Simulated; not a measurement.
# TiO2: symmetry broken, then relaxed, part 2 of 2

This session takes TiO2 and sets out to disturb the structure and relax it again.

DFT PBE+U+D3(BJ), scalar-relativistic, plane waves, PAW.

## 7. Relaxation of the disturbed structure

Input file input.yaml:

```yaml
crystal:
  lattice:
    - [1.5040368431, -2.6050682287, 0.0]
    - [1.5040368431, 0.8683560762, 4.8863028513]
    - [-4.5121105293, -2.6050682287, 0.0]
  atoms:
    - { symbol: Ti, position: [0.5991151645, 0.0864207212, 0.5540043698] }
    - { symbol: Ti, position: [0.0991151645, 0.0864207212, 0.0540043698] }
    - { symbol: O, position: [0.4504424178, 0.761750155, 0.0746513203] }
    - { symbol: O, position: [-0.0495575822, 0.761750155, 0.5746513203] }
    - { symbol: O, position: [0.4504424178, 0.1518291238, 0.8713443099] }
    - { symbol: O, position: [-0.0495575822, 0.1518291238, 0.3713443099] }
basis:
  ecutwfc: 420
kpoints:
  mp_grid: { grid: [8, 6, 6] }
hamiltonian:
  xc: pbe
  dispersion: d3bj
  hubbard: { sites: [{ species: Ti, l: d, u_eff: 4.0 }] }
scf:
  occupations: { method: gaussian, width: 0.05 }
output:
  forces: true
  stress: true
  eigenvalues: true
relax:
  adjacent_minimum: "off"
  f_tol: 0.01
  max_steps: 80
  cell: { stress_tol: 0.1 }
```

Command:

```bash
$ dft run input.yaml --threads 2 --pin off --max-ram 5120MiB --backend cpu --events-out ev --progress --plain --runs-dir out
```

Output:

```text
Warning: RAYON_NUM_THREADS=2 ignored (pool sized by the plan → 2); use --threads N
Ti: projections on atomic orbitals take those of the free atom [Ne] 3s2 3p6 3d2 4s2, of charge +0.00 (hamiltonian.pseudopotentials.projection_atoms); the dataset's partial waves leave at most 4.1e-7 of an orbital's norm unspanned inside its sphere
O: projections on atomic orbitals take those of the free atom [He] 2s2 2p4, of charge +0.00 (hamiltonian.pseudopotentials.projection_atoms); the dataset's partial waves leave at most 1.9e-8 of an orbital's norm unspanned inside its sphere
Engine: dft, aarch64-unknown-linux-gnu
Pseudopotentials: kind: paw
Pseudopotential: Ti, paw, valence charge 12, recommended cutoff 420 eV (normal), Ti.paw
Pseudopotential: O, paw, valence charge 6, recommended cutoff 420 eV (normal), O.paw
Functional definition: PBE
  parameter kappa = 0.804
  parameter beta = 0.06672455060314922
  exchange = pbe_x(kappa = kappa, mu = beta*pi^2/3)
  correlation = pbe_c(beta = beta)
Crystal: 6 atoms, lattice volume = 76.580 Å³
Basis set: ecut = 420 eV, 1463 PW (Γ), exchange–correlation on 48×72×72 points (8 copies of the dense FFT grid, shifted against one another)
Bands: 30, of which v1, the nominal top of the filled ones, is band 24 counted from 1 (23 counted from 0)
Symmetry: 2 space group operations
Space group: P1 (ITA 1), of the structure as read, at distance tolerance 4.2e-5 Å
k-points: 148 of 288 (time reversal used)
Non-local potential: Ti, projectors of the file, l = 0: 3, l = 1: 2, l = 2: 3, l = 3: 1
Non-local potential: O, projectors of the file, l = 0: 2, l = 1: 2, l = 2: 1
PAW form: soft (Blöchl's): semilocal exchange-correlation on the pseudo side does not see the compensation charge
PAW one-centre angular grid: Ti, 590 points (default); XC on 64 Gauss nodes
PAW one-centre angular grid: O, 110 points (default); XC on 64 Gauss nodes
Initial density: superposition of atomic densities (chi_scale 0.1, normalization cell, long waves of neutral atoms under a Hubbard term (reshape's long-wave potential 0.09 eV rms, cloud 2.26 Å wide))
Initial wavefunctions: pseudopotential atomic-orbital guess
Functional: x = pbe(κ = 0.804, μ = 0.2195149727645171), c = pbe(β = 0.06672455060314922)
SCF iter   1: F=—  HF=-7262.797513 eV  |F-HF|=—  |Δ(HF+E_count)|=         —  Δρ=1.36e-1  dr2=1.77e1  ethr=3.10e-3  ⟨swp⟩=6.0  Hψ=18275  notcnv=0
preconditioner: auto → Resta (q_TF=auto, 2.524 Å⁻¹)  ε∞=6.5  [insulator: Δε(μ)=1.008 eV  Ē_g=10.234 eV  σ=0.050 eV  W_gap=1.00  n_scr=22 (ndim 8)  ℏωp=24.0 eV  f_vac=0.051  D(μ)=0.00/eV (n_scr^D=0)  ε∞_Penn≈6.5]
SCF iter   2: F=—  HF=-7261.619831 eV  |F-HF|=—  |Δ(HF+E_count)|=    1.18e0  Δρ=1.12e-1  dr2=1.20e1  ethr=3.10e-3  ⟨swp⟩=3.2  Hψ=10777  notcnv=0  defer=245
SCF iter   3: F=—  HF=-7259.961675 eV  |F-HF|=—  |Δ(HF+E_count)|=    1.66e0  Δρ=3.37e-2  dr2=1.15e0  ethr=3.10e-3  ⟨swp⟩=2.5  Hψ=8438  notcnv=0  defer=271
SCF iter   4: F=—  HF=-7259.791253 eV  |F-HF|=—  |Δ(HF+E_count)|=   1.70e-1  Δρ=1.50e-2  dr2=3.05e-1  ethr=2.39e-3  ⟨swp⟩=2.0  Hψ=6254  notcnv=0  defer=265
SCF iter   5: F=—  HF=-7259.746688 eV  |F-HF|=—  |Δ(HF+E_count)|=   4.46e-2  Δρ=5.71e-3  dr2=3.55e-2  ethr=6.36e-4  ⟨swp⟩=2.3  Hψ=6713  notcnv=0  defer=265
SCF iter   6: F=—  HF=-7259.754643 eV  |F-HF|=—  |Δ(HF+E_count)|=   7.95e-3  Δρ=2.82e-3  dr2=9.24e-3  ethr=7.40e-5  ⟨swp⟩=2.0  Hψ=6580  notcnv=0  defer=265
SCF iter   7: F=—  HF=-7259.759331 eV  |F-HF|=—  |Δ(HF+E_count)|=   4.69e-3  Δρ=9.05e-4  dr2=9.35e-4  ethr=1.93e-5  ⟨swp⟩=2.0  Hψ=6401  notcnv=0  defer=265
SCF iter   8: F=—  HF=-7259.759900 eV  |F-HF|=—  |Δ(HF+E_count)|=   5.69e-4  Δρ=1.82e-4  dr2=2.61e-5  ethr=1.95e-6  ⟨swp⟩=2.0  Hψ=5904  notcnv=0  defer=265
SCF iter   9: F=—  HF=-7259.759952 eV  |F-HF|=—  |Δ(HF+E_count)|=   5.20e-5  Δρ=5.36e-5  dr2=2.21e-6  ethr=5.43e-8  ⟨swp⟩=2.0  Hψ=7152  notcnv=0  defer=265
SCF iter  10: F=—  HF=-7259.759955 eV  |F-HF|=—  |Δ(HF+E_count)|=   3.67e-6  Δρ=2.62e-5  dr2=1.01e-6  ethr=4.60e-9  ⟨swp⟩=2.1  Hψ=6485  notcnv=0  defer=265
SCF iter  11: F=—  HF=-7259.759956 eV  |F-HF|=—  |Δ(HF+E_count)|=   6.89e-8  Δρ=9.91e-6  dr2=1.09e-7  ethr=2.11e-9  ⟨swp⟩=2.1  Hψ=4935  notcnv=0  defer=265
SCF iter  12: F=-7259.759956 eV  HF=-7259.759956 eV  |F-HF|=2.01e-9  |Δ(HF+E_count)|=   8.36e-9  Δρ=2.43e-6  dr2=4.35e-9  ethr=2.08e-10  ⟨swp⟩=10.6  Hψ=18521  notcnv=0
SCF 1 converged in 12 iterations: F = -7259.759956 eV  dr2 = 4.35e-9
relax step   1: F+E_penalty+E_count = -7259.75995552 eV  Δ(F+E_penalty+E_count) = +0.000e0 eV  max|allowed force component| = 1.225e1 eV/Å  Δτ_max = 0.0000 Å  P = +45.243 GPa  Ω = 76.580 Å³  (12 SCF iters, dr2 threshold 1.00e-7 eV, accepted)
[... from here on, the SCF cycles and remarks between the steps are left out ...]
relax step   2: F+E_penalty+E_count = -7265.86187309 eV  Δ(F+E_penalty+E_count) = -6.102e0 eV  max|allowed force component| = 8.672e0 eV/Å  Δτ_max = 0.1119 Å  P = +18.001 GPa  Ω = 79.208 Å³  energy of the carried Pulay correction = -1.054e-2 eV  (9 SCF iters, dr2 threshold 6.00e-7 eV, accepted)
relax step   3: F+E_penalty+E_count = -7269.53932311 eV  Δ(F+E_penalty+E_count) = -3.677e0 eV  max|allowed force component| = 2.288e0 eV/Å  Δτ_max = 0.1948 Å  P = +2.320 GPa  Ω = 81.692 Å³  energy of the carried Pulay correction = -2.017e-2 eV  (8 SCF iters, dr2 threshold 6.00e-7 eV, accepted)
relax step   4: F+E_penalty+E_count = -7270.63415853 eV  Δ(F+E_penalty+E_count) = -1.095e0 eV  max|allowed force component| = 1.614e0 eV/Å  Δτ_max = 0.1417 Å  P = -0.086 GPa  Ω = 79.148 Å³  energy of the carried Pulay correction = -1.030e-2 eV  (8 SCF iters, dr2 threshold 6.00e-7 eV, accepted)
relax step   5: F+E_penalty+E_count = -7271.00880712 eV  Δ(F+E_penalty+E_count) = -3.746e-1 eV  max|allowed force component| = 5.927e-1 eV/Å  Δτ_max = 0.1302 Å  P = -1.530 GPa  Ω = 76.542 Å³  energy of the carried Pulay correction = +1.576e-4 eV  (8 SCF iters, dr2 threshold 6.00e-7 eV, accepted)
relax step   6: F+E_penalty+E_count = -7271.10101740 eV  Δ(F+E_penalty+E_count) = -9.221e-2 eV  max|allowed force component| = 2.575e-1 eV/Å  Δτ_max = 0.0872 Å  P = +4.219 GPa  Ω = 72.266 Å³  energy of the carried Pulay correction = +1.810e-2 eV  (8 SCF iters, dr2 threshold 6.00e-7 eV, accepted)
relax step   7: F+E_penalty+E_count = -7271.13341275 eV  Δ(F+E_penalty+E_count) = -3.240e-2 eV  max|allowed force component| = 2.768e-1 eV/Å  Δτ_max = 0.0484 Å  P = -1.675 GPa  Ω = 71.720 Å³  energy of the carried Pulay correction = +2.047e-2 eV  (6 SCF iters, dr2 threshold 6.00e-7 eV, accepted)
relax step   8: F+E_penalty+E_count = -7271.14928123 eV  Δ(F+E_penalty+E_count) = -1.587e-2 eV  max|allowed force component| = 6.856e-2 eV/Å  Δτ_max = 0.0282 Å  P = -0.716 GPa  Ω = 70.848 Å³  energy of the carried Pulay correction = +2.429e-2 eV  (6 SCF iters, dr2 threshold 6.00e-7 eV, accepted)
relax step   9: F+E_penalty+E_count = -7271.15747126 eV  Δ(F+E_penalty+E_count) = -8.190e-3 eV  max|allowed force component| = 8.016e-3 eV/Å  Δτ_max = 0.0225 Å  P = +0.021 GPa  Ω = 69.628 Å³  energy of the carried Pulay correction = +2.970e-2 eV  (6 SCF iters, dr2 threshold 6.00e-7 eV, accepted)
relax step  10: F+E_penalty+E_count = -7271.15763456 eV  Δ(F+E_penalty+E_count) = -1.633e-4 eV  max|allowed force component| = 4.781e-4 eV/Å  Δτ_max = 0.0036 Å  P = -0.044 GPa  Ω = 69.602 Å³  energy of the carried Pulay correction = +2.982e-2 eV  (5 SCF iters, dr2 threshold 6.28e-8 eV, accepted)
relax step  11: F+E_penalty+E_count = -7271.15779231 eV  Δ(F+E_penalty+E_count) = -1.577e-4 eV  max|allowed force component| = 3.112e-4 eV/Å  Δτ_max = 0.0005 Å  P = +0.003 GPa  Ω = 69.570 Å³  energy of the carried Pulay correction = +2.996e-2 eV  (4 SCF iters, dr2 threshold 3.37e-8 eV, accepted)
relax step  12: F+E_penalty+E_count = -7271.20511442 eV  Δ(F+E_penalty+E_count) = -4.732e-2 eV  max|allowed force component| = 5.559e-3 eV/Å  Δτ_max = 0.0000 Å  P = +0.817 GPa  Ω = 69.570 Å³  stress off target by 2.62e0 GPa  SCF on the basis re-selected at this cell (its energy is not comparable with the rows above)  (8 SCF iters)
relax step  13: F+E_penalty+E_count = -7271.22671866 eV  Δ(F+E_penalty+E_count) = -2.160e-2 eV  max|allowed force component| = 3.965e-3 eV/Å  Δτ_max = 0.0465 Å  P = +0.371 GPa  Ω = 69.068 Å³  energy of the carried Pulay correction = +2.285e-3 eV  (6 SCF iters, dr2 threshold 6.00e-7 eV, accepted)
relax step  14: F+E_penalty+E_count = -7271.22694090 eV  Δ(F+E_penalty+E_count) = -2.222e-4 eV  max|allowed force component| = 3.812e-3 eV/Å  Δτ_max = 0.0124 Å  P = -0.063 GPa  Ω = 69.385 Å³  energy of the carried Pulay correction = +9.011e-4 eV  (5 SCF iters, dr2 threshold 6.00e-7 eV, accepted)
relax step  15: F+E_penalty+E_count = -7271.22813880 eV  Δ(F+E_penalty+E_count) = -1.198e-3 eV  max|allowed force component| = 4.068e-3 eV/Å  Δτ_max = 0.0058 Å  P = +0.083 GPa  Ω = 69.125 Å³  energy of the carried Pulay correction = +2.050e-3 eV  (8 SCF iters, accepted)
relax step  16: F+E_penalty+E_count = -7271.22756710 eV  Δ(F+E_penalty+E_count) = +5.717e-4 eV  max|allowed force component| = 3.103e-2 eV/Å  Δτ_max = 0.0010 Å  P = -0.203 GPa  Ω = 69.237 Å³  energy of the carried Pulay correction = +1.553e-3 eV  (5 SCF iters, dr2 threshold 3.72e-8 eV, rejected (line search))
relax step  17: F+E_penalty+E_count = -7271.22789138 eV  Δ(F+E_penalty+E_count) = +2.474e-4 eV  max|allowed force component| = 7.433e-4 eV/Å  Δτ_max = 0.0009 Å  P = +0.003 GPa  Ω = 69.187 Å³  energy of the carried Pulay correction = +1.778e-3 eV  (8 SCF iters, accepted)
relax step  18: F+E_penalty+E_count = -7271.23082184 eV  Δ(F+E_penalty+E_count) = -2.930e-3 eV  max|allowed force component| = 8.209e-4 eV/Å  Δτ_max = 0.0000 Å  P = +0.057 GPa  Ω = 69.187 Å³  stress off target by 3.87e-1 GPa  SCF on the basis re-selected at this cell (its energy is not comparable with the rows above)  (6 SCF iters)
relax step  19: F+E_penalty+E_count = -7271.23213727 eV  Δ(F+E_penalty+E_count) = -1.315e-3 eV  max|allowed force component| = 3.789e-3 eV/Å  Δτ_max = 0.0129 Å  P = +0.044 GPa  Ω = 69.090 Å³  energy of the carried Pulay correction = +4.411e-4 eV  (5 SCF iters, dr2 threshold 3.74e-7 eV, accepted)
relax step  20: F+E_penalty+E_count = -7271.23182523 eV  Δ(F+E_penalty+E_count) = +3.120e-4 eV  max|allowed force component| = 6.801e-5 eV/Å  Δτ_max = 0.0011 Å  P = +0.005 GPa  Ω = 69.166 Å³  energy of the carried Pulay correction = +1.040e-4 eV  (5 SCF iters, dr2 threshold 2.95e-8 eV, accepted)
relax step  21: F+E_penalty+E_count = -7271.23197414 eV  Δ(F+E_penalty+E_count) = -1.489e-4 eV  max|allowed force component| = 1.979e-4 eV/Å  Δτ_max = 0.0000 Å  P = +0.006 GPa  Ω = 69.166 Å³  stress off target by 7.17e-2 GPa  SCF on the basis re-selected at this cell (its energy is not comparable with the rows above)  (5 SCF iters)
basis re-selected at this cell: Δ(F+E_penalty+E_count) = -1.489e-4 eV, ΔP = +0.002 GPa vs the last step (what re-selecting the basis moved, of the pressure what is left beyond the Pulay correction that the steps carried, after the strain that the cell walked since its last selection, with what the two solves' SCF thresholds leave and, on support functions, any second-order correction that the steps lacked; it is no measure of the basis error at this ecutwfc). This SCF's stress stands 7.17e-2 GPa from its target on what of the cell is left free (relax.cell.stress_tol is 1.00e-1 GPa) and its largest allowed force component is 1.98e-4 eV/Å (relax.f_tol is 1.00e-2 eV/Å): within both
SCF converged after 5 iterations
Free energy (F): -7271.231974 eV
Harris-Foulkes:  -7271.231974 eV  (|F-HF|=1.78e-10)
Internal energy: -7271.231974 eV  (E = F + TS)
E sigma→0 (E₀):  -7271.231974 eV
Fermi energy:    8.934459 eV
--- Per-component energies (eV) ---
  E_band       = -469.117943
  E_kinetic    = 1245.072365
  E_local      = -3746.024750  (includes V_loc(G=0)·N_el)
  E_nonlocal   = 194.112900
  E_hartree    = 1465.430359
  E_xc         = -493.167257
  E_vxc        = -624.482406  (∫ρ·V_xc dr)
  E_hubbard    = 6.378045  (on-site DFT+U / exact-exchange correction)
  E_vhub       = 4.335684  (the Hubbard potential's part of the band-sum identity)
  E_paw        = -2720.115152  (= ΣΔE_a)
  E_vpaw       = -473.003090  (= ΣTr[D̂ρ^β])
  E_aug_tail   = 0.010294  (compensation charges beyond the density's cutoff)
  E_ewald      = -3221.615808
  E_disp       = -1.312970  (pairwise vdW)
  E_smearing   = -0.000000  (= −TS)
  E_closure    = -0.000000  (closes the sum)
  Σ components = -7271.231974   (vs F -7271.231974, Δ=0.00e0)
--- Forces (eV/Å), atoms counted from 1 ---
  atom   1  Ti     0.00001364     0.00000360    -0.00000137
  atom   2  Ti     0.00001364     0.00000360    -0.00000137
  atom   3  O      0.00000938    -0.00019784     0.00008134
  atom   4  O      0.00000938    -0.00019784     0.00008134
  atom   5  O     -0.00002297     0.00019433    -0.00007947
  atom   6  O     -0.00002297     0.00019433    -0.00007947
  max |Σ_I F_I| component: 9.90e-7 eV/Å
--- Stress (GPa, compression-positive) ---
        0.005328       0.000200       0.001454
        0.000200      -0.011958      -0.062008
        0.001454      -0.062009       0.025749
  P = ⅓ Tr σ = 0.0064 GPa (0.064 kbar)
--- Band table (eV; the first three rows and the last of 148) ---
  k-point 0: bands = ["-50.1628", "-50.0986", "-26.6273", "-26.3998", "-26.2934", "-26.2203", "-26.1214", "-26.1212", "-10.4159", "-9.2931", "-8.6647", "-8.3237", "3.0846", "3.2387", "3.4944", "3.4960", "4.3580", "4.6886", "5.1638", "5.9090", "6.3315", "6.9856", "6.9892", "7.4262", "10.3846", "10.3847", "10.8095", "11.2838", "11.2953", "11.9485"]
[... 3 lines left out ...]
Occupation matrices written to <dir>
--- Relaxed structure (18 steps of the walk, 17 accepted, 3 SCFs on fresh bases) ---
  F+E_penalty+E_count = -7271.23197414 eV   max|allowed force component| = 1.979e-4 eV/Å   (the final SCF, on the basis selected at the relaxed cell)
  cell:  # Å, volume = 69.1658 Å³
    - [1.5090621911968627, -2.5702048605705214, 0.4773233778457733]
    - [1.5088046455205688, -0.038724871571226616, 4.465305172548562]
    - [-4.527165716063061, -2.570192818471389, 0.47763191488692286]
  atoms:
    - { symbol: Ti, position: [0.49999979550078827, 1.0194701555166219e-8, 0.5000004471224734] }
    - { symbol: Ti, position: [-2.0449921216727568e-7, 1.0194701550011127e-8, 4.471224731737566e-7] }
    - { symbol: O, position: [0.6066940512709571, 0.7844489921896645, 0.13040272066094488] }
    - { symbol: O, position: [0.10669405127095713, 0.7844489921896645, 0.6304027206609449] }
    - { symbol: O, position: [0.39330615332825486, 0.2155509976156343, 0.8695968322165822] }
    - { symbol: O, position: [-0.10669384667174497, 0.21555099761563432, 0.36959683221658207] }
```

Run time: 6.9 min. Hardware: 2 threads of Arm Neoverse V1, shared host; peak memory 0.74 GiB.

The steps of the relaxation:

| step | energy from step 1 (eV/cell) | largest force component (eV/Å) | pressure (GPa) | volume (Å³) |
| --- | --- | --- | --- | --- |
| 1 | 0.0000 | 12.2535 | 45.24 | 76.58 |
| 2 | -6.1019 | 8.6720 | 18.00 | 79.21 |
| 3 | -9.7794 | 2.2884 | 2.32 | 81.69 |
| 4 | -10.8742 | 1.6137 | -0.09 | 79.15 |
| 5 | -11.2489 | 0.5927 | -1.53 | 76.54 |
| 6 | -11.3411 | 0.2575 | 4.22 | 72.27 |
| 7 | -11.3735 | 0.2768 | -1.68 | 71.72 |
| 8 | -11.3893 | 0.0686 | -0.72 | 70.85 |
| 9 | -11.3975 | 0.0080 | 0.02 | 69.63 |
| 10 | -11.3977 | 0.0005 | -0.04 | 69.60 |
| 11 | -11.3978 | 0.0003 | 0.00 | 69.57 |
| 12 | -11.4452 | 0.0056 | 0.82 | 69.57 |
| 13 | -11.4668 | 0.0040 | 0.37 | 69.07 |
| 14 | -11.4670 | 0.0038 | -0.06 | 69.39 |
| 15 | -11.4682 | 0.0041 | 0.08 | 69.12 |
| 16 | -11.4676 | 0.0310 | -0.20 | 69.24 |
| 17 | -11.4679 | 0.0007 | 0.00 | 69.19 |
| 18 | -11.4709 | 0.0008 | 0.06 | 69.19 |
| 19 | -11.4722 | 0.0038 | 0.04 | 69.09 |
| 20 | -11.4719 | 0.0001 | 0.00 | 69.17 |
| 21 | -11.4720 | 0.0002 | 0.01 | 69.17 |

Step 1 is the start. Steps 12, 18, 21 each repeat the geometry before them on a plane-wave basis chosen anew, so the energy can jump there without any move. Step 16 was tried and not accepted.

|  | before | after | change |
| --- | --- | --- | --- |
| a (Å) | 3.008 | 3.018 | +0.3 % |
| b (Å) | 5.186 | 4.713 | -9.1 % |
| c (Å) | 5.210 | 5.228 | +0.3 % |
| α (°) | 109.57 | 100.76 | -8.0 % |
| γ (°) | 90.00 | 71.53 | -20.5 % |
| volume (Å³/atom) | 12.76 | 11.53 | -9.7 % |
| shortest distance (Å) | 1.534 | 1.982 | +29.2 % |
| space group (0.01 Å) | P1 | C2/m | changed |

## 8. Results

This closing draws on all 2 parts. Changes of volume or cell count from the first structure of part 1.

```
                                                                              quantity                                                                                                     value
                                                               cost of the disturbance                                                                                           1888.4 meV/atom
                                             end of the relaxation, from the reference                                                                                            -23.6 meV/atom
                                                                     final space group                                                                   R-3m (tolerance 0.05 Å; reference R-3m)
                                                                         volume change                                                                                                   -9.68 %
step 3, run with symmetry.detect false, mp_grid.shift [0.5, 0.5, 0.5] (against step 2)                                               0.0 meV/atom; the gap on the mesh goes from 2.91 to 2.98 eV
                                       step 6, run with dispersion d4 (against step 5)  +21.7 meV/atom; the pressure goes from 45.2 to 44.8 GPa; the largest force goes from 14.58 to 14.54 eV/Å
```

